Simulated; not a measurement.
**RbLaS2: stress in a strained cell**

RbLaS2 is deformed so: equal xx and yy strain of -1 %. What stress and forces result, by LAPW, PAW and all-electron datasets made for the crystal?

Program: an electronic-structure code. Level of theory: DFT LDA, scalar-relativistic. These are calculated values, not measurements.

## (1) Starting point

The structure is trigonal, space group R-3m (No. 166). The conventional cell has a = 4.296 Å, b = 4.296 Å, c = 22.930 Å, α = 90.00°, β = 90.00°, γ = 120.00°. Rb (site symmetry -3m) is surrounded by 6 S at 3.37 Å. La (site symmetry -3m) has 6 S at 2.92 Å in its first shell of neighbours. S (site symmetry 3m) has 3 La at 2.92 Å and 3 Rb at 3.37 Å in its first shell of neighbours.

Structure file:

```
CELL_PARAMETERS angstrom
2.14800 1.24015 7.64333
-2.14800 1.24015 7.64333
0.00000 -2.48030 7.64333
ATOMIC_POSITIONS crystal
Rb 0.00000 0.00000 0.00000
La 0.50000 0.50000 0.50000
S 0.23370 0.23370 0.23370
S 0.76630 0.76630 0.76630
```

Atoms are numbered in the order of the input: Rb1, La2, S3, S4.

## (2) After the deformation

Space group R-3m before, R-3m after.

## (3) All-electron LAPW

Contents of input.yaml:

```yaml
crystal:
  lattice:
    - [2.1265210429, 1.2277474965, 7.64333]
    - [-2.1265210429, 1.2277474965, 7.64333]
    - [0.0, -2.4554949931, 7.64333]
  atoms:
    - { symbol: Rb, position: [0.0, 0.0, 0.0] }
    - { symbol: La, position: [0.5, 0.5, 0.5] }
    - { symbol: S, position: [0.2337, 0.2337, 0.2337] }
    - { symbol: S, position: [0.7663, 0.7663, 0.7663] }
kpoints:
  mp_grid: { grid: [7, 7, 7] }
  band_path:
    path:
      - [0.0, 0.0, 0.0]
      - [0.5, 0.5, 0.5]
      - [0.8161320189, 0.1838679811, 0.5]
      - [0.5, -0.1838679811, 0.1838679811]
      - [0.5, 0.0, 0.0]
      - [0.0, 0.0, 0.0]
      - [0.3419339905, -0.3419339905, 0.0]
      - [0.6580660095, 0.0, 0.3419339905]
      - [0.5, 0.0, 0.5]
    npoints: 5
scf:
  occupations: { method: fermi_dirac, width: 0.01 }
hamiltonian:
  xc: lda
  pseudopotentials: { kind: all_electron, lapw: { basis_error: 0.0005 } }
output:
  forces: true
  stress: true
  eigenvalues: true
```

Command:

```
$ dft run input.yaml --threads 1 --pin off --max-ram 4096MiB --backend cpu --events-out ev --progress --plain --runs-dir out
```

The program printed:

```text
LAPW: plane waves up to 6.946 Å⁻¹, error target 5.0e-4 eV per atom; small_component_spin mean_spin; S in spheres of 1.345 Å, 14 of its electrons in bands, Dirac shells []; Rb in spheres of 1.552 Å, 27 of its electrons in bands, Dirac shells []; La in spheres of 1.552 Å, 29 of its electrons in bands, Dirac shells []
Engine: dft
Pseudopotentials: kind: all_electron
Pseudopotential: Rb, LAPW, valence charge 27, Koelling and Harmon's equation, gaussian nucleus
Pseudopotential: La, LAPW, valence charge 29, Koelling and Harmon's equation, gaussian nucleus
Pseudopotential: S, LAPW, valence charge 14, Koelling and Harmon's equation, gaussian nucleus
Functional definition: SPW92
  exchange = slater_x
  correlation = pw_c
Crystal: 4 atoms, lattice volume = 119.733 Å³
Basis set: ecut = 183.8318495168675 eV, 683 PW (Γ), FFT grids on a1−a3, a2−a3, a3, exchange–correlation at level 2
Bands: 51, of which v1, the nominal top of the filled ones, is band 42 counted from 1 (41 counted from 0)
Symmetry: 12 space group operations
Space group: R-3m (ITA 166), of the structure as read, at distance tolerance 4.9e-5 Å
k-points: 44 of 343
Non-local potential: Rb, projectors of the file, none
Non-local potential: La, projectors of the file, none
Non-local potential: S, projectors of the file, none
Initial density: superposition of atomic densities (chi_scale 0.1, normalization cell, long waves kept (reshape's long-wave potential 0.24 eV rms))
Initial wavefunctions: plane waves of lowest kinetic energy (no species holds an atomic orbital)
Functional: x = slater, c = lda
iter 1 solved again at ethr=3.48e-3 eV; its pass at ethr=1.00e-1 eV (dr2=2.93e0 eV) is discarded
SCF iter   1: F=—  HF=-333629.840082 eV  |F-HF|=—  |Δ(HF+E_count)|=         —  Δρ=3.05e-2  dr2=2.93e0  ethr=3.48e-3  ⟨swp⟩=2.0  Hψ=14349  notcnv=0
preconditioner: auto → Resta (q_TF=auto, 2.572 Å⁻¹)  ε∞=3.8  [insulator: Δε(μ)=3.368 eV  Ē_g=10.797 eV  σ=0.010 eV  W_gap=1.00  n_scr=36 (ndim 8)  ℏωp=18.0 eV  f_vac=0.076  D(μ)=0.00/eV (n_scr^D=0)  ε∞_Penn≈3.8]
SCF iter   2: F=—  HF=-333628.860289 eV  |F-HF|=—  |Δ(HF+E_count)|=   9.80e-1  Δρ=1.28e-2  dr2=6.53e-1  ethr=3.48e-3  ⟨swp⟩=2.1  Hψ=6770  notcnv=0
SCF iter   3: F=—  HF=-333628.743320 eV  |F-HF|=—  |Δ(HF+E_count)|=   1.17e-1  Δρ=8.09e-3  dr2=2.11e-1  ethr=7.78e-4  ⟨swp⟩=2.7  Hψ=7265  notcnv=0
iter 4 solved again at ethr=1.82e-5 eV; its pass at ethr=2.51e-4 eV (dr2=1.53e-2 eV) is discarded
SCF iter   4: F=—  HF=-333628.702166 eV  |F-HF|=—  |Δ(HF+E_count)|=         —  Δρ=2.09e-3  dr2=1.53e-2  ethr=1.82e-5  ⟨swp⟩=2.0  Hψ=11983  notcnv=0
the basis was enlarged: its passes take 384.3 KiB over the memory plan, 1 of 1 planned eigensolver slots
SCF iter   5: F=—  HF=-333628.698123 eV  |F-HF|=—  |Δ(HF+E_count)|=   4.04e-3  Δρ=7.68e-4  dr2=9.59e-4  ethr=1.82e-5  ⟨swp⟩=3.0  Hψ=7413  notcnv=0
SCF iter   6: F=—  HF=-333628.698218 eV  |F-HF|=—  |Δ(HF+E_count)|=   9.52e-5  Δρ=2.58e-4  dr2=1.66e-4  ethr=1.14e-6  ⟨swp⟩=2.4  Hψ=7262  notcnv=0
SCF iter   7: F=—  HF=-333628.698222 eV  |F-HF|=—  |Δ(HF+E_count)|=   4.26e-6  Δρ=9.38e-5  dr2=2.11e-5  ethr=1.97e-7  ⟨swp⟩=2.2  Hψ=6901  notcnv=0
SCF iter   8: F=—  HF=-333628.698234 eV  |F-HF|=—  |Δ(HF+E_count)|=   1.15e-5  Δρ=1.89e-5  dr2=8.70e-7  ethr=2.51e-8  ⟨swp⟩=3.0  Hψ=7067  notcnv=0
SCF iter   9: F=—  HF=-333628.698233 eV  |F-HF|=—  |Δ(HF+E_count)|=   1.30e-6  Δρ=7.51e-6  dr2=1.40e-7  ethr=1.04e-9  ⟨swp⟩=2.5  Hψ=6929  notcnv=0
SCF iter  10: F=-333628.698233 eV  HF=-333628.698233 eV  |F-HF|=1.97e-8  |Δ(HF+E_count)|=   9.90e-9  Δρ=3.94e-6  dr2=3.17e-8  ethr=1.67e-10  ⟨swp⟩=3.0  Hψ=7157  notcnv=0
SCF 1 converged in 10 iterations: F = -333628.698233 eV  dr2 = 3.17e-8
NSCF: frozen V_eff on 41 k-points
SCF converged after 10 iterations
Free energy (F): -333628.698233 eV
Harris-Foulkes:  -333628.698233 eV  (|F-HF|=1.97e-8)
Internal energy: -333628.698233 eV  (E = F + TS)
E sigma→0 (E₀):  -333628.698233 eV
Fermi energy:    8.089287 eV
--- Per-component energies (eV) ---
  E_band       = -7784.655314
  E_kinetic    = 351597.424791
  E_xc         = -9352.539675
  E_electrostatic = -675873.583348  (all electrons and nuclei)
  E_smearing   = -0.000000  (= −TS)
  E_closure    = 0.000000  (closes the sum)
  E_atoms      = -333605.086336  (free atoms, spherical and without spin; not in F)
  Σ components = -333628.698233   (vs F -333628.698233, Δ=0.00e0)
  Basis errors (estimates in eV, not in F): energy 1.9e-4 per atom: plane waves 1.6e-4 (9.6e-5 summed), levels above the bands 7.4e-133, relativity 3.1e-9, radial functions 2.1e-5, core shells 3.8e-10; eigenvalues (radial functions only) 1.5e-6; not estimated: angular momenta, meshes, grids; target (lapw.basis_error) 5.0e-4; muffin-tin radii S 1.345 Å, Rb 1.552 Å, La 1.552 Å
--- Forces (eV/Å), atoms counted from 1 ---
  atom   1  Rb    -0.00000000     0.00000000     0.00000000
  atom   2  La     0.00000000    -0.00000000    -0.00000000
  atom   3  S      0.00000000     0.00000000    -0.16493432
  atom   4  S      0.00000000    -0.00000000     0.16493432
  max |Σ_I F_I| component: 1.75e-32 eV/Å
--- Stress (GPa, compression-positive) ---
       -1.646727       0.000000       0.000000
        0.000000      -1.646727       0.000000
        0.000000       0.000000      -2.468503
  P = ⅓ Tr σ = -1.9207 GPa (-19.207 kbar)
--- Band table (eV; the first three rows and the last of 44) ---
  k-point 0: bands = ["-283.3262", "-249.8662", "-210.8464", "-210.8464", "-210.8317", "-195.3493", "-195.3493", "-183.7503", "-183.7289", "-183.7289", "-141.0451", "-141.0451", "-141.0388", "-141.0388", "-141.0388", "-141.0388", "-90.6197", "-90.6197", "-90.6080", "-90.6080", "-90.6052", "-88.1274", "-88.1192", "-88.1192", "-88.0915", "-88.0915", "-24.0024", "-18.4836", "-8.0319", "-7.5358", "-7.5358", "-3.7079", "-3.3609", "-2.4801", "-2.4801", "-1.9940", "4.6234", "5.4788", "5.4788", "6.6392", "6.8703", "6.8703", "10.4159", "10.4554", "10.5724", "10.5724", "10.6854", "10.6854", "10.8915", "10.9111", "11.1210"]
  k-point 1: bands = ["-283.3262", "-249.8662", "-210.8464", "-210.8464", "-210.8317", "-195.3493", "-195.3493", "-183.7503", "-183.7289", "-183.7289", "-141.0451", "-141.0451", "-141.0388", "-141.0388", "-141.0388", "-141.0388", "-90.6197", "-90.6197", "-90.6080", "-90.6080", "-90.6052", "-88.1274", "-88.1192", "-88.1192", "-88.0915", "-88.0915", "-23.9955", "-18.4781", "-7.9858", "-7.6866", "-7.5578", "-3.5752", "-3.3656", "-2.5108", "-2.4989", "-2.1001", "4.8538", "5.4681", "5.5679", "6.3301", "6.6982", "6.7510", "10.1359", "10.5577", "10.6208", "10.6968", "10.7363", "10.7557", "10.8948", "10.9505", "10.9767"]
  k-point 2: bands = ["-283.3262", "-249.8662", "-210.8464", "-210.8464", "-210.8317", "-195.3493", "-195.3493", "-183.7503", "-183.7289", "-183.7289", "-141.0451", "-141.0451", "-141.0388", "-141.0388", "-141.0388", "-141.0388", "-90.6197", "-90.6197", "-90.6080", "-90.6080", "-90.6052", "-88.1274", "-88.1192", "-88.1192", "-88.0915", "-88.0915", "-23.9801", "-18.4657", "-8.0054", "-7.8559", "-7.6064", "-3.5502", "-3.2337", "-2.5407", "-2.5252", "-2.2801", "5.1330", "5.3989", "5.7153", "5.8490", "6.5832", "6.6778", "9.9032", "10.5271", "10.5306", "10.6541", "10.6848", "10.7120", "10.8147", "10.9753", "11.7434"]
  k-point 43: bands = ["-283.3262", "-249.8662", "-210.8464", "-210.8464", "-210.8317", "-195.3493", "-195.3493", "-183.7503", "-183.7289", "-183.7289", "-141.0451", "-141.0451", "-141.0388", "-141.0388", "-141.0388", "-141.0388", "-90.6197", "-90.6197", "-90.6080", "-90.6080", "-90.6052", "-88.1274", "-88.1192", "-88.1192", "-88.0915", "-88.0915", "-23.9955", "-18.4782", "-7.9809", "-7.6875", "-7.5578", "-3.8039", "-3.0564", "-2.4988", "-2.4597", "-2.2385", "5.1272", "5.2452", "5.5939", "6.3720", "6.4965", "6.7002", "9.9713", "10.5643", "10.5814", "10.7058", "10.7123", "10.7844", "10.9554", "10.9574", "11.3643"]
```

Wall time 56 s (1 thread of Arm Neoverse V2, shared host); peak memory 0.53 GiB.

Read from it: pressure -1.92 GPa; gap 2.40 eV, indirect from Γ to F; largest force 0.165 eV/Å.

## (4) PAW with frozen cores

Contents of input.yaml:

```yaml
crystal:
  lattice:
    - [2.1265210429, 1.2277474965, 7.64333]
    - [-2.1265210429, 1.2277474965, 7.64333]
    - [0.0, -2.4554949931, 7.64333]
  atoms:
    - { symbol: Rb, position: [0.0, 0.0, 0.0] }
    - { symbol: La, position: [0.5, 0.5, 0.5] }
    - { symbol: S, position: [0.2337, 0.2337, 0.2337] }
    - { symbol: S, position: [0.7663, 0.7663, 0.7663] }
kpoints:
  mp_grid: { grid: [7, 7, 7] }
scf:
  occupations: { method: fermi_dirac, width: 0.01 }
hamiltonian:
  xc: lda
  pseudopotentials: { kind: paw }
output:
  forces: true
  stress: true
  eigenvalues: true
  efg: { contact_densities: true }
```

Command:

```
$ dft run input.yaml --threads 1 --pin off --max-ram 4096MiB --backend cpu --events-out ev --progress --plain --runs-dir out
```

The program printed:

```text
basis.fft_grid_basis auto: the FFT boxes are laid along the combinations [[1, 0, -1], [0, 1, -1], [0, 0, 1]] of the cell's own vectors, 4.253, 4.253 and 8.028 Å long. The dense box has 30×30×54 points. Along the cell's own vectors, as sized, it would have 54×54×54, 3.24 times as many. Of the 12 symmetry operations that the crystal satisfies within crystal.symmetry.tolerance (time reversal apart; of a slab, those that keep its plane) the dense box along the cell's own vectors carries 12, and the one as laid loses 8 of those. basis.fft_grid_basis: typed keeps the cell's own vectors: state it where this run's energies or levels are differenced outside the engine with another run's, or held beside a run that keeps those vectors.
Rb, La: output.efg is read without spin–orbit coupling, which moves field gradients at and beside such atoms by some per cent and up to a factor of two; PAW files take it under magnetization.noncollinear and magnetization.spin_orbit
[... 1 set-up line as earlier in the session ...]
Pseudopotentials: kind: paw
Pseudopotential: Rb, paw, valence charge 9, recommended cutoff 420 eV (normal)
Pseudopotential: La, paw, valence charge 11, recommended cutoff 420 eV (normal)
Pseudopotential: S, paw, valence charge 6, recommended cutoff 420 eV (normal)
[... 3 set-up lines as earlier in the session ...]
Crystal: 4 atoms, lattice volume = 119.733 Å³
Basis set: ecut = 420 eV, 2335 PW (Γ), FFT grids on a1−a3, a2−a3, a3
Bands: 20, of which v1, the nominal top of the filled ones, is band 16 counted from 1 (15 counted from 0)
[... 2 set-up lines as earlier in the session ...]
k-points: 44 of 343
Non-local potential: Rb, projectors of the file, l = 0: 3, l = 1: 2, l = 2: 2
Non-local potential: La, projectors of the file, l = 0: 3, l = 1: 2, l = 2: 2, l = 3: 3
Non-local potential: S, projectors of the file, l = 0: 2, l = 1: 2, l = 2: 2
PAW form: soft (Blöchl's): semilocal exchange-correlation on the pseudo side does not see the compensation charge
PAW frozen core: Rb, regenerated for the run's functional, and the local potential with it (the file was generated under x = pbe(κ = 0.804, μ = 0.2195149727645171), c = pbe(β = 0.06672455060314922))
PAW frozen core: La, regenerated for the run's functional, and the local potential with it (the file was generated under x = pbe(κ = 0.804, μ = 0.2195149727645171), c = pbe(β = 0.06672455060314922))
PAW frozen core: S, regenerated for the run's functional, and the local potential with it (the file was generated under x = pbe(κ = 0.804, μ = 0.2195149727645171), c = pbe(β = 0.06672455060314922))
PAW one-centre angular grid: Rb, 110 points (default); XC on 64 Gauss nodes
PAW one-centre angular grid: La, 590 points (default); XC on 64 Gauss nodes
PAW one-centre angular grid: S, 110 points (default); XC on 64 Gauss nodes
Initial density: superposition of atomic densities (neutral atoms: chi_scale 0, normalization atom), corrected by the library's trained network
Initial wavefunctions: pseudopotential atomic-orbital guess
[... 1 set-up line as earlier in the session ...]
SCF iter   1: F=—  HF=-10993.651450 eV  |F-HF|=—  |Δ(HF+E_count)|=         —  Δρ=5.84e-3  dr2=5.66e-2  ethr=1.77e-3  ⟨swp⟩=6.9  Hψ=4388  notcnv=0
preconditioner: auto → Resta (q_TF=auto, 2.190 Å⁻¹)  ε∞=4.0  [insulator: Δε(μ)=2.350 eV  Ē_g=10.415 eV  σ=0.010 eV  W_gap=1.00  n_scr=28 (ndim 8)  ℏωp=18.0 eV  f_vac=0.030  D(μ)=0.00/eV (n_scr^D=0)  ε∞_Penn≈4.0]
SCF iter   2: F=—  HF=-10993.635288 eV  |F-HF|=—  |Δ(HF+E_count)|=   1.62e-2  Δρ=2.53e-3  dr2=6.87e-3  ethr=1.77e-4  ⟨swp⟩=3.1  Hψ=1882  notcnv=0
SCF iter   3: F=—  HF=-10993.633842 eV  |F-HF|=—  |Δ(HF+E_count)|=   1.45e-3  Δρ=1.05e-3  dr2=1.36e-3  ethr=2.15e-5  ⟨swp⟩=2.9  Hψ=1685  notcnv=0
SCF iter   4: F=—  HF=-10993.633585 eV  |F-HF|=—  |Δ(HF+E_count)|=   2.57e-4  Δρ=1.42e-4  dr2=3.63e-5  ethr=4.25e-6  ⟨swp⟩=2.0  Hψ=1154  notcnv=0
SCF iter   5: F=—  HF=-10993.633597 eV  |F-HF|=—  |Δ(HF+E_count)|=   1.23e-5  Δρ=4.44e-5  dr2=2.75e-6  ethr=1.14e-7  ⟨swp⟩=2.2  Hψ=1239  notcnv=0
SCF iter   6: F=—  HF=-10993.633599 eV  |F-HF|=—  |Δ(HF+E_count)|=   2.02e-6  Δρ=7.47e-6  dr2=1.39e-7  ethr=8.59e-9  ⟨swp⟩=2.2  Hψ=1276  notcnv=0
SCF iter   7: F=-10993.633599 eV  HF=-10993.633599 eV  |F-HF|=2.55e-9  |Δ(HF+E_count)|=   6.25e-8  Δρ=1.72e-6  dr2=4.74e-9  ethr=3.13e-10  ⟨swp⟩=6.6  Hψ=4520  notcnv=0
SCF 1 converged in 7 iterations: F = -10993.633599 eV  dr2 = 4.74e-9
SCF converged after 7 iterations
Free energy (F): -10993.633599 eV
Harris-Foulkes:  -10993.633599 eV  (|F-HF|=2.55e-9)
Internal energy: -10993.633599 eV  (E = F + TS)
E sigma→0 (E₀):  -10993.633599 eV
Fermi energy:    6.413440 eV
--- Per-component energies (eV) ---
  E_band       = -143.359502
  E_kinetic    = 599.625147
  E_local      = -1211.387582  (includes V_loc(G=0)·N_el)
  E_nonlocal   = 336.509268
  E_hartree    = 355.810488
  E_xc         = -460.934111
  E_vxc        = -460.554197  (∫ρ·V_xc dr)
  E_paw        = -8906.078537  (= ΣΔE_a)
  E_vpaw       = -119.172712  (= ΣTr[D̂ρ^β])
  E_aug_tail   = 0.000001  (compensation charges beyond the density's cutoff)
  E_ewald      = -1708.078645
  E_core_change = 0.900371  (= ΣΔE_core)
  E_smearing   = -0.000000  (= −TS)
  E_closure    = 0.000000  (closes the sum)
  Σ components = -10993.633599   (vs F -10993.633599, Δ=0.00e0)
--- Forces (eV/Å), atoms counted from 1 ---
  atom   1  Rb     0.00000000     0.00000000    -0.00000000
  atom   2  La     0.00000000     0.00000000     0.00000000
  atom   3  S      0.00000000     0.00000000    -0.16796115
  atom   4  S      0.00000000    -0.00000000     0.16796115
  max |Σ_I F_I| component: 2.78e-17 eV/Å
--- Stress (GPa, compression-positive) ---
       -1.663521       0.000000       0.000000
        0.000000      -1.663521       0.000000
        0.000000       0.000000      -2.480773
  P = ⅓ Tr σ = -1.9359 GPa (-19.359 kbar)
--- PAW observables at the nuclei: V_zz in 10²¹ V/m², potentials from the cell's mean, atoms counted from 1 ---
  atom   1  Rb V_zz =    -4.580084   η = 0.0000   by run symmetry: allowed
            electrostatic potential = -5307.055182 V   contact ρ = 360324.426249 e/Å³
  atom   2  La V_zz =    +5.698054   η = 0.0000   by run symmetry: allowed
            electrostatic potential = -9871.610166 V   contact ρ = 2238436.360089 e/Å³
  atom   3  S  V_zz =    +0.676471   η = 0.0000   by run symmetry: allowed
            electrostatic potential = -1634.467893 V   contact ρ = 19602.718494 e/Å³
  atom   4  S  V_zz =    +0.676471   η = 0.0000   by run symmetry: allowed
            electrostatic potential = -1634.467893 V   contact ρ = 19602.718494 e/Å³
--- Band table (eV; the first three rows and the last of 44) ---
  k-point 0: bands = ["-25.6828", "-20.1623", "-9.7098", "-9.2132", "-9.2132", "-5.3843", "-5.0376", "-4.1570", "-4.1570", "-3.6706", "2.9473", "3.8029", "3.8029", "4.9632", "5.1944", "5.1944", "8.7400", "8.7665", "8.8971", "8.8971"]
  k-point 1: bands = ["-25.6760", "-20.1568", "-9.6637", "-9.3639", "-9.2351", "-5.2517", "-5.0423", "-4.1877", "-4.1758", "-3.7767", "3.1777", "3.7921", "3.8920", "4.6543", "5.0223", "5.0752", "8.4555", "8.8740", "8.9319", "9.0074"]
  k-point 2: bands = ["-25.6606", "-20.1443", "-9.6825", "-9.5338", "-9.2836", "-5.2269", "-4.9103", "-4.2176", "-4.2020", "-3.9566", "3.4570", "3.7230", "4.0395", "4.1730", "4.9075", "5.0021", "8.2253", "8.8414", "8.8431", "8.9653"]
  k-point 43: bands = ["-25.6760", "-20.1568", "-9.6588", "-9.3647", "-9.2351", "-5.4804", "-4.7332", "-4.1757", "-4.1366", "-3.9150", "3.4512", "3.5692", "3.9180", "4.6961", "4.8207", "5.0244", "8.2920", "8.8796", "8.8951", "9.0172"]
```

It took 9.1 s on 1 thread of Arm Neoverse V2, shared host; peak memory 0.47 GiB.

Read from it: pressure -1.94 GPa; gap on the k mesh 2.45 eV (an odd mesh misses the zone boundary); largest force 0.168 eV/Å; Vzz Rb1 -4.58 (η = 0.00), La2 5.70 (η = 0.00), S3 0.68 (η = 0.00) (10²¹ V/m²).

(Continued in part 2 of 2.)
